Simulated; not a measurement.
# GeH₃ (doublet): PBE, BLYP, r2SCAN, B97M-V, PBE0, B3LYP, wB97M-V, B2PLYP over vertical spin and charge gaps, def2-QZVPP, part 2 of 3

Gaussian basis; def2-QZVPP, all electrons in the functionals, frozen cores in the correlation of double hybrids and RPA. The steps go on from the part before.

## (14) B97M-V, charge 0, doublet

File in.yaml:

```yaml
crystal:
  periodic: [false, false, false]
  atoms:
    - {symbol: Ge, position_ang: [0.000034, -0.000003, -0.018730]}
    - {symbol: H, position_ang: [1.465006, 0.016889, 0.452573]}
    - {symbol: H, position_ang: [-0.748285, 1.261093, 0.448403]}
    - {symbol: H, position_ang: [-0.719150, -1.277779, 0.448837]}
basis:
  gaussian: {orbitals: "def2-QZVPP.json"}
magnetization: {spin_polarized: true, initial_magnetization: 1}
hamiltonian: {xc: {name: B97M-V}}
```

On the command line:

```
$ dft run in.yaml --threads 2 --pin off --events-out ev --progress --plain --max-ram 16896MiB --backend cuda --devices 0, --max-vram 18GiB
```

What it wrote (excerpt; [...] marks lines left out):

```text
Functional definition: B97M-V
  name "B97M-V"
  cite "Mardirossian & Head-Gordon, J. Chem. Phys. 142, 074111 (2015) doi:10.1063/1.4907719"
  cite "Becke, J. Chem. Phys. 107, 8554 (1997) doi:10.1063/1.475007"
  cite "Vydrov & Van Voorhis, J. Chem. Phys. 133, 244103 (2010) doi:10.1063/1.3521275"
  # Of w^i u^j: cxij and so on, Table III.
[...]
  gx(w, u) = cx00 + cx01*u + cx02*u^2 + (cx10 + cx11*u)*w
[...]
  gos(w, u) = cos00 + cos01*u + cos03*u^3 + cos10*w + cos32*w^3*u^2
[...]
      + integral(e_c_pw_mod_opposite_spin*gos(b97_w_opposite, b97_u_opposite)) + vv10(b, c)
699 factors; their error is unknown
[...]
mean field -56556.23681865 eV, -2078.4033678912 hartree, gradient 2.1e-5 eV, S^2 0.751660; 0 other end points of the search recorded, 0 dependent functions left out
reference -56556.23687848 eV, -2078.4033700900 hartree; 18, 17 occupied and 161, 162 virtual orbitals, 699 factors
Total energy: -56556.23687848 eV, -2078.4033700900 hartree
```

It took 2.6 s on 1 × H100 (card shared with other runs) with 2 threads of AMD EPYC 7R13, shared host; peak host memory 0.82 GiB.

From the report: ⟨S²⟩ of the determinant 0.752 (pure doublet: 0.75).

## (15) B97M-V, charge 0, quartet

in.yaml, as its differences from that of step 14:

```diff
@@ -9,3 +9,3 @@
   gaussian: {orbitals: "def2-QZVPP.json"}
-magnetization: {spin_polarized: true, initial_magnetization: 1}
+magnetization: {spin_polarized: true, initial_magnetization: 3}
 hamiltonian: {xc: {name: B97M-V}}
```

Same command.

What it wrote (excerpt; [...] marks lines left out):

```text
Functional definition: B97M-V
  name "B97M-V"
  cite "Mardirossian & Head-Gordon, J. Chem. Phys. 142, 074111 (2015) doi:10.1063/1.4907719"
  cite "Becke, J. Chem. Phys. 107, 8554 (1997) doi:10.1063/1.475007"
  cite "Vydrov & Van Voorhis, J. Chem. Phys. 133, 244103 (2010) doi:10.1063/1.3521275"
  # Of w^i u^j: cxij and so on, Table III.
[...]
  gx(w, u) = cx00 + cx01*u + cx02*u^2 + (cx10 + cx11*u)*w
[...]
  gos(w, u) = cos00 + cos01*u + cos03*u^3 + cos10*w + cos32*w^3*u^2
[...]
      + integral(e_c_pw_mod_opposite_spin*gos(b97_w_opposite, b97_u_opposite)) + vv10(b, c)
699 factors; their error is unknown
[...]
mean field -56548.15972915 eV, -2078.1065403270 hartree, gradient 8.3e-6 eV, S^2 3.753692; 13 other end points of the search recorded, 0 dependent functions left out
reference -56548.15978589 eV, -2078.1065424120 hartree; 19, 16 occupied and 160, 163 virtual orbitals, 699 factors
Total energy: -56548.15978589 eV, -2078.1065424120 hartree
```

It took 24 s on 1 × H100 (card shared with other runs) with 2 threads of AMD EPYC 7R13, shared host; peak host memory 0.85 GiB.

From the report: ⟨S²⟩ of the determinant 3.754 (pure quartet: 3.75).

From charge 0, doublet: +186.3 kcal/mol.

## (16) B97M-V, charge 1, singlet

in.yaml, as its differences from that of step 15:

```diff
@@ -9,3 +9,3 @@
   gaussian: {orbitals: "def2-QZVPP.json"}
-magnetization: {spin_polarized: true, initial_magnetization: 3}
+total_charge: 1
 hamiltonian: {xc: {name: B97M-V}}
```

Same command.

What it wrote (excerpt; [...] marks lines left out):

```text
Functional definition: B97M-V
  name "B97M-V"
  cite "Mardirossian & Head-Gordon, J. Chem. Phys. 142, 074111 (2015) doi:10.1063/1.4907719"
  cite "Becke, J. Chem. Phys. 107, 8554 (1997) doi:10.1063/1.475007"
  cite "Vydrov & Van Voorhis, J. Chem. Phys. 133, 244103 (2010) doi:10.1063/1.3521275"
  # Of w^i u^j: cxij and so on, Table III.
[...]
  gx(w, u) = cx00 + cx01*u + cx02*u^2 + (cx10 + cx11*u)*w
[...]
  gos(w, u) = cos00 + cos01*u + cos03*u^3 + cos10*w + cos32*w^3*u^2
[...]
      + integral(e_c_pw_mod_opposite_spin*gos(b97_w_opposite, b97_u_opposite)) + vv10(b, c)
699 factors; their error is unknown
[...]
mean field -56547.50085322 eV, -2078.0823270831 hartree, gradient 5.1e-5 eV, S^2 0.000000; 0 other end points of the search recorded, 0 dependent functions left out
reference -56547.50091032 eV, -2078.0823291816 hartree; 17, 17 occupied and 162, 162 virtual orbitals, 699 factors
Total energy: -56547.50091032 eV, -2078.0823291816 hartree
```

Wall time 1.7 s (1 × H100 (card shared with other runs) with 2 threads of AMD EPYC 7R13, shared host); peak host memory 0.77 GiB.

From charge 0, doublet: +201.5 kcal/mol.

## (17) B97M-V, charge 1, triplet

in.yaml, as its differences from that of step 16:

```diff
@@ -10,2 +10,3 @@
 total_charge: 1
+magnetization: {spin_polarized: true, initial_magnetization: 2}
 hamiltonian: {xc: {name: B97M-V}}
```

Same command.

What it wrote (excerpt; [...] marks lines left out):

```text
Functional definition: B97M-V
  name "B97M-V"
  cite "Mardirossian & Head-Gordon, J. Chem. Phys. 142, 074111 (2015) doi:10.1063/1.4907719"
  cite "Becke, J. Chem. Phys. 107, 8554 (1997) doi:10.1063/1.475007"
  cite "Vydrov & Van Voorhis, J. Chem. Phys. 133, 244103 (2010) doi:10.1063/1.3521275"
  # Of w^i u^j: cxij and so on, Table III.
[...]
  gx(w, u) = cx00 + cx01*u + cx02*u^2 + (cx10 + cx11*u)*w
[...]
  gos(w, u) = cos00 + cos01*u + cos03*u^3 + cos10*w + cos32*w^3*u^2
[...]
      + integral(e_c_pw_mod_opposite_spin*gos(b97_w_opposite, b97_u_opposite)) + vv10(b, c)
699 factors; their error is unknown
[...]
mean field -56543.77689478 eV, -2077.9454741345 hartree, gradient 2.3e-6 eV, S^2 2.003251; 6 other end points of the search recorded, 0 dependent functions left out
reference -56543.77695705 eV, -2077.9454764230 hartree; 18, 16 occupied and 161, 163 virtual orbitals, 699 factors
Total energy: -56543.77695705 eV, -2077.9454764230 hartree
```

It took 18 s on 1 × H100 (card shared with other runs) with 2 threads of AMD EPYC 7R13, shared host; peak host memory 0.85 GiB.

From the report: ⟨S²⟩ of the determinant 2.003 (pure triplet: 2.00).

From charge 0, doublet: +287.3 kcal/mol.

## (18) PBE0, charge 0, doublet

in.yaml, as its differences from that of step 17:

```diff
@@ -9,4 +9,4 @@
   gaussian: {orbitals: "def2-QZVPP.json"}
-total_charge: 1
-magnetization: {spin_polarized: true, initial_magnetization: 2}
-hamiltonian: {xc: {name: B97M-V}}
+magnetization: {spin_polarized: true, initial_magnetization: 1}
+hamiltonian: {xc: {name: PBE0}}
+output: {orbitals: {seedname: orbitals}}
```

The command is unchanged.

What it wrote (excerpt; [...] marks lines left out):

```text
Functional definition: PBE0
  name "PBE0"
  cite "Adamo & Barone, J. Chem. Phys. 110, 6158 (1999) doi:10.1063/1.478522"
  cite "Perdew, Burke & Ernzerhof, Phys. Rev. Lett. 77, 3865 (1996) doi:10.1103/PhysRevLett.77.3865"
  parent pbe
[...]
746 factors; their error is unknown
[...]
mean field -56559.57619746 eV, -2078.5260877990 hartree, gradient 2.3e-5 eV, S^2 0.752385; 0 other end points of the search recorded, 0 dependent functions left out
reference -56559.57622882 eV, -2078.5260889513 hartree; 18, 17 occupied and 161, 162 virtual orbitals, 746 factors
Total energy: -56559.57622882 eV, -2078.5260889513 hartree
```

Run time: 1.9 s. Hardware: 1 × H100 (card shared with other runs) with 2 threads of AMD EPYC 7R13, shared host; peak host memory 0.78 GiB.

From the report: ⟨S²⟩ of the determinant 0.752 (pure doublet: 0.75).

## (19) PBE0, charge 0, quartet

in.yaml, as its differences from that of step 18:

```diff
@@ -9,3 +9,3 @@
   gaussian: {orbitals: "def2-QZVPP.json"}
-magnetization: {spin_polarized: true, initial_magnetization: 1}
+magnetization: {spin_polarized: true, initial_magnetization: 3}
 hamiltonian: {xc: {name: PBE0}}
```

Same command.

What it wrote (excerpt; [...] marks lines left out):

```text
Functional definition: PBE0
  name "PBE0"
  cite "Adamo & Barone, J. Chem. Phys. 110, 6158 (1999) doi:10.1063/1.478522"
  cite "Perdew, Burke & Ernzerhof, Phys. Rev. Lett. 77, 3865 (1996) doi:10.1103/PhysRevLett.77.3865"
  parent pbe
[...]
746 factors; their error is unknown
[...]
mean field -56551.72952739 eV, -2078.2377279926 hartree, gradient 1.8e-5 eV, S^2 3.754629; 8 other end points of the search recorded, 0 dependent functions left out
reference -56551.72955882 eV, -2078.2377291474 hartree; 19, 16 occupied and 160, 163 virtual orbitals, 746 factors
Total energy: -56551.72955882 eV, -2078.2377291474 hartree
```

Wall time 4.6 s (1 × H100 (card shared with other runs) with 2 threads of AMD EPYC 7R13, shared host); peak host memory 0.81 GiB.

From the report: ⟨S²⟩ of the determinant 3.755 (pure quartet: 3.75).

From charge 0, doublet: +180.9 kcal/mol.

## (20) PBE0, charge 1, singlet

in.yaml, as its differences from that of step 19:

```diff
@@ -9,3 +9,3 @@
   gaussian: {orbitals: "def2-QZVPP.json"}
-magnetization: {spin_polarized: true, initial_magnetization: 3}
+total_charge: 1
 hamiltonian: {xc: {name: PBE0}}
```

Same command.

What it wrote (excerpt; [...] marks lines left out):

```text
Functional definition: PBE0
  name "PBE0"
  cite "Adamo & Barone, J. Chem. Phys. 110, 6158 (1999) doi:10.1063/1.478522"
  cite "Perdew, Burke & Ernzerhof, Phys. Rev. Lett. 77, 3865 (1996) doi:10.1103/PhysRevLett.77.3865"
  parent pbe
[...]
746 factors; their error is unknown
[...]
mean field -56550.81224821 eV, -2078.2040186045 hartree, gradient 8.4e-5 eV, S^2 0.000000; 0 other end points of the search recorded, 0 dependent functions left out
reference -56550.81227779 eV, -2078.2040196915 hartree; 17, 17 occupied and 162, 162 virtual orbitals, 746 factors
Total energy: -56550.81227779 eV, -2078.2040196915 hartree
```

Run time: 1.9 s. Hardware: 1 × H100 (card shared with other runs) with 2 threads of AMD EPYC 7R13, shared host; peak host memory 0.77 GiB.

From charge 0, doublet: +202.1 kcal/mol.

## (21) PBE0, charge 1, triplet

in.yaml, as its differences from that of step 20:

```diff
@@ -10,2 +10,3 @@
 total_charge: 1
+magnetization: {spin_polarized: true, initial_magnetization: 2}
 hamiltonian: {xc: {name: PBE0}}
```

The command is unchanged.

What it wrote (excerpt; [...] marks lines left out):

```text
Functional definition: PBE0
  name "PBE0"
  cite "Adamo & Barone, J. Chem. Phys. 110, 6158 (1999) doi:10.1063/1.478522"
  cite "Perdew, Burke & Ernzerhof, Phys. Rev. Lett. 77, 3865 (1996) doi:10.1103/PhysRevLett.77.3865"
  parent pbe
[...]
746 factors; their error is unknown
[...]
mean field -56547.35588857 eV, -2078.0769997305 hartree, gradient 5.4e-6 eV, S^2 2.006359; 5 other end points of the search recorded, 0 dependent functions left out
reference -56547.35592117 eV, -2078.0770009287 hartree; 18, 16 occupied and 161, 163 virtual orbitals, 746 factors
Total energy: -56547.35592117 eV, -2078.0770009287 hartree
```

Wall time 16 s (1 × H100 (card shared with other runs) with 2 threads of AMD EPYC 7R13, shared host); peak host memory 0.81 GiB.

From the report: ⟨S²⟩ of the determinant 2.006 (pure triplet: 2.00).

From charge 0, doublet: +281.8 kcal/mol.

## (22) B3LYP, charge 0, doublet

in.yaml, as its differences from that of step 21:

```diff
@@ -9,5 +9,3 @@
   gaussian: {orbitals: "def2-QZVPP.json"}
-total_charge: 1
-magnetization: {spin_polarized: true, initial_magnetization: 2}
-hamiltonian: {xc: {name: PBE0}}
-output: {orbitals: {seedname: orbitals}}
+magnetization: {spin_polarized: true, initial_magnetization: 1}
+hamiltonian: {xc: {name: B3LYP}}
```

The command is unchanged.

What it wrote (excerpt; [...] marks lines left out):

```text
Functional definition: B3LYP
  name "B3LYP"
  cite "Stephens, Devlin, Chabalowski & Frisch, J. Phys. Chem. 98, 11623 (1994) doi:10.1021/j100096a001"
  cite "Becke, Phys. Rev. A 38, 3098 (1988) doi:10.1103/PhysRevA.38.3098"
  cite "Lee, Yang & Parr, Phys. Rev. B 37, 785 (1988) doi:10.1103/PhysRevB.37.785"
  cite "Vosko, Wilk & Nusair, Can. J. Phys. 58, 1200 (1980) doi:10.1139/p80-159"
[...]
746 factors; their error is unknown
[...]
mean field -56568.29952596 eV, -2078.8466642086 hartree, gradient 3.4e-5 eV, S^2 0.751425; 0 other end points of the search recorded, 0 dependent functions left out
reference -56568.29975027 eV, -2078.8466724518 hartree; 18, 17 occupied and 161, 162 virtual orbitals, 746 factors
Total energy: -56568.29975027 eV, -2078.8466724518 hartree
```

Wall time 2.8 s (1 × H100 (card shared with other runs) with 2 threads of AMD EPYC 7R13, shared host); peak host memory 0.77 GiB.

From the report: ⟨S²⟩ of the determinant 0.751 (pure doublet: 0.75).

## (23) B3LYP, charge 0, quartet

in.yaml, as its differences from that of step 22:

```diff
@@ -9,3 +9,3 @@
   gaussian: {orbitals: "def2-QZVPP.json"}
-magnetization: {spin_polarized: true, initial_magnetization: 1}
+magnetization: {spin_polarized: true, initial_magnetization: 3}
 hamiltonian: {xc: {name: B3LYP}}
```

The command is unchanged.

What it wrote (excerpt; [...] marks lines left out):

```text
Functional definition: B3LYP
  name "B3LYP"
  cite "Stephens, Devlin, Chabalowski & Frisch, J. Phys. Chem. 98, 11623 (1994) doi:10.1021/j100096a001"
  cite "Becke, Phys. Rev. A 38, 3098 (1988) doi:10.1103/PhysRevA.38.3098"
  cite "Lee, Yang & Parr, Phys. Rev. B 37, 785 (1988) doi:10.1103/PhysRevB.37.785"
  cite "Vosko, Wilk & Nusair, Can. J. Phys. 58, 1200 (1980) doi:10.1139/p80-159"
[...]
746 factors; their error is unknown
[...]
mean field -56560.38582869 eV, -2078.5558411977 hartree, gradient 5.4e-6 eV, S^2 3.754754; 9 other end points of the search recorded, 0 dependent functions left out
reference -56560.38604337 eV, -2078.5558490871 hartree; 19, 16 occupied and 160, 163 virtual orbitals, 746 factors
Total energy: -56560.38604337 eV, -2078.5558490871 hartree
```

Run time: 4.1 s. Hardware: 1 × H100 (card shared with other runs) with 2 threads of AMD EPYC 7R13, shared host; peak host memory 0.8 GiB.

From the report: ⟨S²⟩ of the determinant 3.755 (pure quartet: 3.75).

From charge 0, doublet: +182.5 kcal/mol.

## (24) B3LYP, charge 1, singlet

in.yaml, as its differences from that of step 23:

```diff
@@ -9,3 +9,3 @@
   gaussian: {orbitals: "def2-QZVPP.json"}
-magnetization: {spin_polarized: true, initial_magnetization: 3}
+total_charge: 1
 hamiltonian: {xc: {name: B3LYP}}
```

Launched as before.

What it wrote (excerpt; [...] marks lines left out):

```text
Functional definition: B3LYP
  name "B3LYP"
  cite "Stephens, Devlin, Chabalowski & Frisch, J. Phys. Chem. 98, 11623 (1994) doi:10.1021/j100096a001"
  cite "Becke, Phys. Rev. A 38, 3098 (1988) doi:10.1103/PhysRevA.38.3098"
  cite "Lee, Yang & Parr, Phys. Rev. B 37, 785 (1988) doi:10.1103/PhysRevB.37.785"
  cite "Vosko, Wilk & Nusair, Can. J. Phys. 58, 1200 (1980) doi:10.1139/p80-159"
[...]
746 factors; their error is unknown
[...]
mean field -56559.52176184 eV, -2078.5240873267 hartree, gradient 2.7e-5 eV, S^2 0.000000; 0 other end points of the search recorded, 0 dependent functions left out
reference -56559.52197509 eV, -2078.5240951636 hartree; 17, 17 occupied and 162, 162 virtual orbitals, 746 factors
Total energy: -56559.52197509 eV, -2078.5240951636 hartree
```

It took 2.3 s on 1 × H100 (card shared with other runs) with 2 threads of AMD EPYC 7R13, shared host; peak host memory 0.77 GiB.

From charge 0, doublet: +202.4 kcal/mol.

## (25) B3LYP, charge 1, triplet

in.yaml, as its differences from that of step 24:

```diff
@@ -10,2 +10,3 @@
 total_charge: 1
+magnetization: {spin_polarized: true, initial_magnetization: 2}
 hamiltonian: {xc: {name: B3LYP}}
```

The command is unchanged.

What it wrote (excerpt; [...] marks lines left out):

```text
Functional definition: B3LYP
  name "B3LYP"
  cite "Stephens, Devlin, Chabalowski & Frisch, J. Phys. Chem. 98, 11623 (1994) doi:10.1021/j100096a001"
  cite "Becke, Phys. Rev. A 38, 3098 (1988) doi:10.1103/PhysRevA.38.3098"
  cite "Lee, Yang & Parr, Phys. Rev. B 37, 785 (1988) doi:10.1103/PhysRevB.37.785"
  cite "Vosko, Wilk & Nusair, Can. J. Phys. 58, 1200 (1980) doi:10.1139/p80-159"
[...]
746 factors; their error is unknown
[...]
mean field -56556.00109986 eV, -2078.3947053856 hartree, gradient 9.1e-6 eV, S^2 2.005758; 6 other end points of the search recorded, 0 dependent functions left out
reference -56556.00131216 eV, -2078.3947131872 hartree; 18, 16 occupied and 161, 163 virtual orbitals, 746 factors
Total energy: -56556.00131216 eV, -2078.3947131872 hartree
```

It took 9.5 s on 1 × H100 (card shared with other runs) with 2 threads of AMD EPYC 7R13, shared host; peak host memory 0.81 GiB.

From the report: ⟨S²⟩ of the determinant 2.006 (pure triplet: 2.00).

From charge 0, doublet: +283.6 kcal/mol.

(Continued in part 3 of 3.)
